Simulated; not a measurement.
# Zr3Ti2N5: from a guess to a relaxed structure, part 4 of 4

The task: take a trial cell of Zr3Ti2N5 to zero force and stress.

DFT PBE, scalar-relativistic, plane waves, PAW. Earlier steps stand in the parts before.

**5. Changed: occupations.method fermi_dirac, occupations.width 0.3**

The input, input.yaml:

```yaml
crystal:
  lattice:
    - [-1.5868684221, 1.5868684221, 11.1527227927]
    - [1.5868684221, -1.5868684221, 11.1527227927]
    - [1.5868684221, 1.5868684221, -11.1527227927]
  atoms:
    - { symbol: Zr, position: [0.3947588423, 0.3947588423, 0.0] }
    - { symbol: Zr, position: [0.0, 0.0, 0.0] }
    - { symbol: Zr, position: [0.6052411577, 0.6052411577, 0.0] }
    - { symbol: Ti, position: [0.7954619453, 0.7954619453, 0.0] }
    - { symbol: Ti, position: [0.2045380547, 0.2045380547, 0.0] }
    - { symbol: "N", position: [0.7037575049, 0.7037575049, 0.0] }
    - { symbol: "N", position: [0.2962424951, 0.2962424951, 0.0] }
    - { symbol: "N", position: [0.8953839717, 0.8953839717, 0.0] }
    - { symbol: "N", position: [0.5, 0.5, 0.0] }
    - { symbol: "N", position: [0.1046160283, 0.1046160283, 0.0] }
basis:
  ecutwfc: 420
kpoints:
  mp_grid: { grid: [16, 16, 16] }
hamiltonian:
  xc: pbe
scf:
  occupations: { method: fermi_dirac, width: 0.3 }
output:
  forces: true
  eigenvalues: true
  stress: true
```

Started as:

```bash
dft run input.yaml --threads 4 --pin off --max-ram 8192MiB --backend cpu --events-out ev --progress --plain --runs-dir out
```

The program printed, cut to the lines that bear on the results:

```text
Warning: RAYON_NUM_THREADS=4 ignored (pool sized by the plan → 4); use --threads N
[...]
band count auto-derived: 59 (N_el = 85.0; filled up to band 43; 53 by the electrons, moments and atoms)
[...]
Pseudopotentials: kind: paw
Pseudopotential: Zr, paw, valence charge 12, recommended cutoff 420 eV (normal), Zr.paw
Pseudopotential: Ti, paw, valence charge 12, recommended cutoff 420 eV (normal), Ti.paw
[...]
  atom   5  Ti     0.00000000     0.00000000    -0.03749419
  atom   6  N      0.00000000     0.00000000     0.00973207
  atom   7  N      0.00000000     0.00000000    -0.00973207
  atom   8  N      0.00000000     0.00000000     0.00101189
[...]
--- Stress (GPa, compression-positive) ---
        1.221109       0.000000       0.000000
        0.000000       1.221109       0.000000
        0.000000      -0.000000       0.959214
  P = ⅓ Tr σ = 1.1338 GPa (11.338 kbar)
--- Band table (eV; the first three rows and the last of 349) ---
[...]
```

Run time: 31 s. Hardware: 4 threads of Arm Neoverse V1, shared host; peak memory 1.7 GiB.

| run | ending | energy change | pressure (GPa) | gap (eV) | force (eV/Å) | cycles | time |
| --- | --- | --- | --- | --- | --- | --- | --- |
| step 4 | converged | 0 | 0.0 | 0.00 | 0.00 | - | 2.8 min |
| variant | converged | -0.1 meV/atom (σ→0) | 1.1 | 0.00 | 0.04 | 7 | 31 s |

Changing the smearing moves the energy by -0.1 meV/atom (σ→0 values), and the pressure goes from 0.0 to 1.1 GPa and the largest force goes from 0.00 to 0.04 eV/Å.

**6. What came out**

This closing draws on all 4 parts. Changes of volume or cell count from the first structure of part 1.

| quantity | value |
| --- | --- |
| symmetry at the end (tolerance 0.05 Å) | space group I4/mmm (No. 139) |
| conventional cell | a = 3.174 Å, b = 3.174 Å, c = 22.305 Å, α = 90.00°, β = 90.00°, γ = 90.00° |
| volume | 11.23 Å³/atom |
| energy over the elements (uncorrected; H, N, O, F and Cl as molecules) | -1.67 eV/atom |
| gap on the mesh | none (metal) |

In words: The space group I4/mmm (No. 139) is kept, and the volume per atom shrinks by 14.0 % from the first guess. It lies below the elements, which doesn't yet make it stable: competing phases were not computed in this session. No finished test with a distortion of lower symmetry is shown, so the end may be a saddle point. A spin-polarised run here lost its starting moments, which speaks against magnetism, though one start doesn't rule it out. Other magnetic orders were not searched.
